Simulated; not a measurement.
# GeAsH₃+ (doublet): one geometry, many settings

What do other methods and options give for GeAsH₃+ (doublet) at this geometry, and how long do they take?

Method: the settings change from run to run; program: unnamed code, Gaussian basis.

18 further runs of the same task are left out: 5 that didn't finish, 13 set aside as unsound or not needed.

**1. What is computed**

The geometry is a PBE0/def2-TZVP stationary point (not a proven minimum) of the parent state, kept for this charge and spin. No spin-orbit coupling is included. The filled d shell of Ge, As may be among the frozen orbitals whatever the setting's name suggests; the logs give the count.

5 atoms, charge 1, spin multiplicity 2.

Atoms are counted from 1 here; the program's logs count them from 0.

Bond lengths: Ge1–As2 2.435 Å, Ge1–H3 1.595 Å, As2–H4 1.516 Å, As2–H5 1.517 Å. Angles: As2–Ge1–H3 89.4°, Ge1–As2–H4 98.1°, Ge1–As2–H5 97.7°, H4–As2–H5 96.1°.

Coordinates:

```
Ge   -0.0221    0.0387    1.2465
As    0.0461   -0.0191   -1.1873
H     0.0346   -1.5552    1.2681
H    -1.0659   -1.0261   -1.4072
H    -0.8012    1.2133   -1.4433
```

**2. HF/def2-mTZVP**

in.yaml reads:

```yaml
crystal:
  periodic: [false, false, false]
  atoms:
    - {symbol: Ge, position_ang: [-0.022102, 0.038653, 1.246543]}
    - {symbol: As, position_ang: [0.046082, -0.019073, -1.187293]}
    - {symbol: H, position_ang: [0.034626, -1.555165, 1.268133]}
    - {symbol: H, position_ang: [-1.065901, -1.026058, -1.407248]}
    - {symbol: H, position_ang: [-0.801201, 1.213287, -1.443306]}
basis:
  gaussian: {orbitals: def2-mTZVP}
total_charge: 1
magnetization: {spin_polarized: false, initial_magnetization: 1}
hamiltonian: {xc: hf}
output: {forces: true, orbitals: {seedname: orbitals}}
```

The run is started by

```
$ dft run in.yaml --threads 1 --pin off --events-out ev --progress --plain --max-ram 2393MiB
```

The program printed:

```text
Functional definition: HF
  name "HF"
  cite "Fock, Z. Phys. 61, 126 (1930) doi:10.1007/BF01340294"
  parent pbe
  exchange = exact_x
  correlation = 0
822 factors; integrals over basis functions are off by at most 7.1e-4 eV
mean field evaluation 1: about -117306.1587 eV, gradient 1.5e1 eV
mean field evaluation 2: about -117306.1586 eV, gradient 1.5e1 eV
mean field evaluation 4: about -117307.6413 eV, gradient 2.5e0 eV
mean field evaluation 8: about -117307.7005 eV, gradient 5.9e-2 eV
mean field evaluation 16: about -117306.1765 eV, gradient 7.8e0 eV
mean field evaluation 32: about -117307.1696 eV, gradient 5.0e0 eV
mean field evaluation 64: about -117305.7603 eV, gradient 7.8e0 eV
mean field -117307.70099130 eV, -4310.9784974145 hartree, gradient 1.8e-5 eV, S^2 0.750000; 0 other end points of the search recorded, 0 dependent functions left out
the calculation of the forces begins
reference -117307.70099130 eV, -4310.9784974145 hartree; 34, 33 occupied and 47, 48 virtual orbitals, 822 factors
Total energy: -117307.70099130 eV, -4310.9784974145 hartree
Atom 0 at    -0.022102     0.038653     1.246543 Å, force    -0.114634    -1.429237    -0.185910 eV/Å
Atom 1 at     0.046082    -0.019073    -1.187293 Å, force    -0.391312     0.885887    -0.716307 eV/Å
Atom 2 at     0.034626    -1.555165     1.268133 Å, force     0.103967     0.625382     0.847062 eV/Å
Atom 3 at    -1.065901    -1.026058    -1.407248 Å, force     0.089528     0.117918     0.300878 eV/Å
Atom 4 at    -0.801201     1.213287    -1.443306 Å, force     0.312452    -0.199950    -0.245723 eV/Å
Dipole moment:    -0.132213     0.039773     0.350713 e Å
```

Wall time 4.1 s (1 thread of Arm Neoverse V2, shared host).

**3. BCCD on UHF/6-31G**

in.yaml: that of step 2 with these lines changed.

```diff
@@ -9,6 +9,5 @@
 basis:
-  gaussian: {orbitals: def2-mTZVP}
+  gaussian: {orbitals: 6-31G, point_charges: [{charge: -0.50, position_ang: [3.404, -0.237, -0.793]}]}
 total_charge: 1
-magnetization: {spin_polarized: false, initial_magnetization: 1}
-hamiltonian: {xc: hf}
-output: {forces: true, orbitals: {seedname: orbitals}}
+magnetization: {spin_polarized: true, initial_magnetization: 1}
+correlation: {method: bccd, electrons: outside_noble_gas, diis_vectors: 4}
```

Same command.

The program printed, cut to the lines that bear on the results:

```text
Functional definition: HF
  name "HF"
  cite "Fock, Z. Phys. 61, 126 (1930) doi:10.1007/BF01340294"
  parent pbe
[...]
600 factors; integrals over basis functions are off by at most 4.7e-4 eV
[...]
mean field -117290.77907326 eV, -4310.3566283967 hartree, gradient 2.5e-6 eV, S^2 0.886124; 6 other end points of the search recorded, 0 dependent functions left out
determinant -117290.77907326 eV, -4310.3566283967 hartree, with singles and doubles -117294.11498813 eV, -4310.4792210071 hartree
determinant -117288.99911991 eV, -4310.2912163178 hartree, with singles and doubles -117292.52881961 eV, -4310.4209303892 hartree
determinant -117288.53495151 eV, -4310.2741584436 hartree, with singles and doubles -117291.71622185 eV, -4310.3910679722 hartree
determinant -117287.72911141 eV, -4310.2445443663 hartree, with singles and doubles -117291.24888258 eV, -4310.3738935710 hartree
28 core orbitals not correlated: weight in the atoms' cores, before any rotation towards them, 0.999 or more for the frozen orbitals, at most 0.001 for the correlated occupied ones
reference -117290.77907326 eV, -4310.3566283967 hartree; 6, 5 occupied and 30, 31 virtual orbitals, 600 factors
second order -2.40941361 eV of doubles, -0.00000000 eV of singles
cycle   1  -3.34540852 eV  change   -1.8e-1 eV  update   2.0e-2
[...]
cycle  16  -3.34723993 eV  change    1.8e-6 eV  update   6.9e-6
Total energy: -117294.12631319 eV, -4310.4796371953 hartree
```

It took 7.5 s on 1 thread of Arm Neoverse V2, shared host.

From the report: ⟨S²⟩ of the determinant 0.886 (pure doublet: 0.75); correlation -3.3472 eV; largest double amplitude 0.07.

**4. BCCD(T) on UHF/cc-pVDZ**

in.yaml: that of step 3 with these lines changed.

```diff
@@ -9,5 +9,5 @@
 basis:
-  gaussian: {orbitals: 6-31G, point_charges: [{charge: -0.50, position_ang: [3.404, -0.237, -0.793]}]}
+  gaussian: {orbitals: cc-pVDZ}
 total_charge: 1
 magnetization: {spin_polarized: true, initial_magnetization: 1}
-correlation: {method: bccd, electrons: outside_noble_gas, diis_vectors: 4}
+correlation: {method: bccd_t, electrons: outside_noble_gas}
```

The command is unchanged.

The program printed, cut to the lines that bear on the results:

```text
Functional definition: HF
  name "HF"
  cite "Fock, Z. Phys. 61, 126 (1930) doi:10.1007/BF01340294"
  parent pbe
[...]
786 factors; integrals over basis functions are off by at most 1.1e-3 eV
[...]
mean field -117306.64214192 eV, -4310.9395854176 hartree, gradient 2.3e-6 eV, S^2 0.874806; 4 other end points of the search recorded, 0 dependent functions left out
determinant -117306.64214192 eV, -4310.9395854176 hartree, with singles and doubles -117312.24170349 eV, -4311.1453655098 hartree
determinant -117304.90560480 eV, -4310.8757688554 hartree, with singles and doubles -117310.58812096 eV, -4311.0845974726 hartree
determinant -117303.77727561 eV, -4310.8343035225 hartree, with singles and doubles -117309.57729504 eV, -4311.0474503055 hartree
28 core orbitals not correlated: weight in the atoms' cores, before any rotation towards them, 1.000 or more for the frozen orbitals, at most 0.000 for the correlated occupied ones
reference -117306.64214192 eV, -4310.9395854176 hartree; 6, 5 occupied and 35, 36 virtual orbitals, 786 factors
second order -4.43790956 eV of doubles, -0.00000000 eV of singles
cycle   1  -5.59517967 eV  change    4.4e-3 eV  update   1.1e-2
[...]
cycle  13  -5.58948454 eV  change   -3.7e-7 eV  update   1.1e-5
perturbative correction -0.18985225 eV, -0.0069769414 hartree
Total energy: -117312.42147871 eV, -4311.1519721272 hartree
```

It took 12 s on 1 thread of Arm Neoverse V2, shared host.

From the report: ⟨S²⟩ of the determinant 0.875 (pure doublet: 0.75); correlation -5.7793 eV; largest double amplitude 0.06.

**5. BCCD(T) on UHF/6-31G**

in.yaml: that of step 4 with these lines changed.

```diff
@@ -9,3 +9,3 @@
 basis:
-  gaussian: {orbitals: cc-pVDZ}
+  gaussian: {orbitals: 6-31G}
 total_charge: 1
```

Launched as before.

The program printed, cut to the lines that bear on the results:

```text
Functional definition: HF
  name "HF"
  cite "Fock, Z. Phys. 61, 126 (1930) doi:10.1007/BF01340294"
  parent pbe
[...]
600 factors; integrals over basis functions are off by at most 4.7e-4 eV
[...]
mean field -117288.89707434 eV, -4310.2874662123 hartree, gradient 3.1e-6 eV, S^2 0.863099; 6 other end points of the search recorded, 0 dependent functions left out
determinant -117288.89707434 eV, -4310.2874662123 hartree, with singles and doubles -117292.24866377 eV, -4310.4106348518 hartree
determinant -117287.14006828 eV, -4310.2228974305 hartree, with singles and doubles -117290.61363657 eV, -4310.3505487106 hartree
determinant -117285.85178173 eV, -4310.1755537729 hartree, with singles and doubles -117289.33432153 eV, -4310.3035347501 hartree
determinant -117285.51982890 eV, -4310.1633547315 hartree, with singles and doubles -117288.95812178 eV, -4310.2897096642 hartree
28 core orbitals not correlated: weight in the atoms' cores, before any rotation towards them, 0.999 or more for the frozen orbitals, at most 0.001 for the correlated occupied ones
reference -117288.89707434 eV, -4310.2874662123 hartree; 6, 5 occupied and 30, 31 virtual orbitals, 600 factors
second order -2.42870010 eV of doubles, -0.00000000 eV of singles
cycle   1  -3.35782899 eV  change   -1.8e-1 eV  update   1.9e-2
[...]
cycle  13  -3.35989047 eV  change   -4.0e-6 eV  update   7.3e-6
perturbative correction -0.08314916 eV, -0.0030556754 hartree
Total energy: -117292.34011398 eV, -4310.4139955851 hartree
```

Run time: 7.5 s. Hardware: 1 thread of Arm Neoverse V2, shared host.

From the report: ⟨S²⟩ of the determinant 0.863 (pure doublet: 0.75); correlation -3.4430 eV; largest double amplitude 0.07.

**6. CASSCF(5,7)/6-31G**

in.yaml: that of step 5 with these lines changed.

```diff
@@ -11,3 +11,5 @@
 total_charge: 1
-magnetization: {spin_polarized: true, initial_magnetization: 1}
-correlation: {method: bccd_t, electrons: outside_noble_gas}
+magnetization: {spin_polarized: false, initial_magnetization: 1}
+correlation: {active_space: {window: {electrons: 5, orbitals: 7}}}
+scf: {lower_state_search: full}
+output: {forces: true}
```

The command is unchanged.

The program printed, cut to the lines that bear on the results:

```text
Functional definition: HF
  name "HF"
  cite "Fock, Z. Phys. 61, 126 (1930) doi:10.1007/BF01340294"
  parent pbe
[...]
600 factors; integrals over basis functions are off by at most 4.7e-4 eV
[...]
mean field -117288.64236602 eV, -4310.2781058540 hartree, gradient 8.7e-6 eV, S^2 0.750000; 7 other end points of the search recorded, 0 dependent functions left out
reference -117288.64236602 eV, -4310.2781058540 hartree; 34, 33 occupied and 30, 31 virtual orbitals, 600 factors
state -117290.00478960 eV, -4310.3281739970 hartree
the orbitals are reached from a further start. From the first start the search ends at -117289.94656711 eV, -4310.3260343601 hartree
[...]
Total energy: -117290.00478960 eV, -4310.3281739970 hartree
Atom 0 at    -0.022102     0.038653     1.246543 Å, force     0.025848    -0.468079     0.921630 eV/Å
Atom 1 at     0.046082    -0.019073    -1.187293 Å, force    -0.751291     0.690237    -1.099868 eV/Å
Atom 2 at     0.034626    -1.555165     1.268133 Å, force     0.148120    -0.122661     0.600206 eV/Å
Atom 3 at    -1.065901    -1.026058    -1.407248 Å, force     0.171679     0.062997     0.010661 eV/Å
Atom 4 at    -0.801201     1.213287    -1.443306 Å, force     0.405644    -0.162494    -0.432628 eV/Å
Dipole moment:    -0.136004     0.033721     0.282511 e Å
```

Wall time 13 s (1 thread of Arm Neoverse V2, shared host).

From the report: 735 determinants; active occupations 1.97, 1.92, 1.00, 0.06, 0.03, 0.02, 0.00.

**7. MP2 on ROHF/cc-pVDZ**

in.yaml: that of step 6 with these lines changed.

```diff
@@ -9,7 +9,8 @@
 basis:
-  gaussian: {orbitals: 6-31G}
+  gaussian: {orbitals: cc-pVDZ}
 total_charge: 1
 magnetization: {spin_polarized: false, initial_magnetization: 1}
-correlation: {active_space: {window: {electrons: 5, orbitals: 7}}}
-scf: {lower_state_search: full}
+hamiltonian: {pseudopotentials: {relativity: none}}
+correlation: {method: mp2, electrons: valence}
+accuracy: high
 output: {forces: true}
```

The command is unchanged.

The program printed, cut to the lines that bear on the results:

```text
Functional definition: HF
  name "HF"
  cite "Fock, Z. Phys. 61, 126 (1930) doi:10.1007/BF01340294"
  parent pbe
[...]
1498 factors; integrals over basis functions are off by at most 4.5e-9 eV
[...]
mean field -117306.34811026 eV, -4310.9287799535 hartree, gradient 1.6e-8 eV, S^2 0.750000; 3 other end points of the search recorded, 0 dependent functions left out
18 core orbitals not correlated: weight in the atoms' cores, before any rotation towards them, 1.000 or more for the frozen orbitals, at most 0.000 for the correlated occupied ones
reference -117306.34811026 eV, -4310.9287799535 hartree; 16, 15 occupied and 35, 36 virtual orbitals, 1498 factors
second order -5.67933506 eV of doubles, -0.09642735 eV of singles
[...]
Total energy: -117312.12387267 eV, -4311.1410353071 hartree
Atom 0 at    -0.022102     0.038653     1.246543 Å, force    -0.057276    -0.743880     0.549528 eV/Å
Atom 1 at     0.046082    -0.019073    -1.187293 Å, force    -0.388732     0.415890    -0.592341 eV/Å
Atom 2 at     0.034626    -1.555165     1.268133 Å, force     0.172247     0.349744     0.351733 eV/Å
Atom 3 at    -1.065901    -1.026058    -1.407248 Å, force     0.005670     0.031595     0.024887 eV/Å
Atom 4 at    -0.801201     1.213287    -1.443306 Å, force     0.268092    -0.053349    -0.333807 eV/Å
Dipole moment:    -0.094014    -0.011916     0.091014 e Å
```

Run time: 15 s. Hardware: 1 thread of Arm Neoverse V2, shared host; peak memory 0.28 GiB.

**8. All runs side by side**

Where basis and cores are those of an earlier UCCSDT(Q)/cc-pVDZ run (-117312.4709 eV), and the state is the same kind, the miss against it is given.

```tsv
level	correlated	functions	energy (eV)	from UCCSDT(Q) (meV)	time
HF/def2-mTZVP		81	-117307.7010		4.1 s
BCCD on UHF/6-31G (beside a point charge)	outside noble gas	64	-117294.1263		7.5 s
BCCD(T) on UHF/cc-pVDZ	outside noble gas	69	-117312.4215	49.5	12 s
BCCD(T) on UHF/6-31G	outside noble gas	64	-117292.3401		7.5 s
CASSCF(5,7)/6-31G		64	-117290.0048		13 s
MP2 on ROHF/cc-pVDZ	valence	69	-117312.1239		15 s
```

**9. Results**

| quantity | value |
| --- | --- |
| runs | 6 |
| quickest | HF/def2-mTZVP, 4.1 s |
| slowest | MP2 on ROHF/cc-pVDZ, 15 s |

**Reading.** Total energies in different bases, with other cores or another treatment of relativity can't be set against each other. MP2 on ROHF/cc-pVDZ took 4 times as long as HF/def2-mTZVP; the jobs differ in more than the method.
